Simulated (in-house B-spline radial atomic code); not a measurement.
**B⁺: ionisation energy by several methods**

Aim: the ionisation energy of B⁺ by several methods, each as the difference of two self-consistent energies (B⁺ and the next ion, [He] 2s1).

The numbers are computed with in-house B-spline radial atomic code version 1 (Dirac-Coulomb, several functionals; spherical all-electron atom at the radial basis limit), except any that are marked as measured or tabulated.

## (1) Starting point

| Item | Value |
| --- | --- |
| element | boron (Z = 5) |
| charge | +1 |
| electrons | 4 |
| configuration | [He] 2s2 |
| nucleus | Fermi, rms radius 2.406 fm |

The outer shells:

[He] 2s2
```
[He] core
2s [↑↓]
```

## (2) LDA (PW92)

The run's settings:

```ini
Z = 5
electrons = 4.0
configuration = [He] 2s2
hamiltonian = dirac
method = lda,pw
spin_polarised = False
nucleus = fermi
rms_radius = 2.406
mass_number = 11
atomic_mass = 11.009305166
speed_of_light = 137.035999084
```

## (3) PBE, a GGA

Changes to the settings of step 2:

```diff
@@ -4,3 +4,3 @@
 hamiltonian = dirac
-method = lda,pw
+method = pbe,pbe
 spin_polarised = False
```

The tabulated ionisation energy is 25.1548 ± 5e-05 eV (measured; NIST Atomic Spectra Database). What does each method give, and which comes nearest?

As calculated:

| method | rung | total energy (hartree) | ΔSCF (eV) | with Breit, QED, recoil (eV) | −ε highest (eV) | corrected ΔSCF less tabulated (eV) |
| --- | --- | --- | --- | --- | --- | --- |
| LDA (PW92) | LDA | -24.0448 | 25.298 | 25.295 | 19.411 (2s1/2) | +0.140 |
| PBE | GGA | -24.3011 | 25.422 | 25.419 | 19.511 (2s1/2) | +0.264 |

What this shows: Against the tabulated ionisation energy, 25.1548 ± 5e-05 eV (measured; NIST Atomic Spectra Database), the best here is LDA (PW92) (+0.140 eV) and the worst PBE (+0.264 eV, or 1.1 %). Open shells are averaged (over orientations, and over spins where the run is restricted), while tables refer to the lowest levels. For the semilocal functionals minus the highest level recovers only 77 % of their own ΔSCF value, a mark of self-interaction.

Members of this set that are not shown: 2 used exact exchange with fractional occupations of an open shell, which is unsound here.

**Sources of the measured values.**

From NIST Atomic Spectra Database: ionisation energy of B⁺ 25.1548 eV.

Of two timed runs behind this, the shorter took 0.27 s of wall time and the longer 0.62 s, on one thread (processor not recorded).
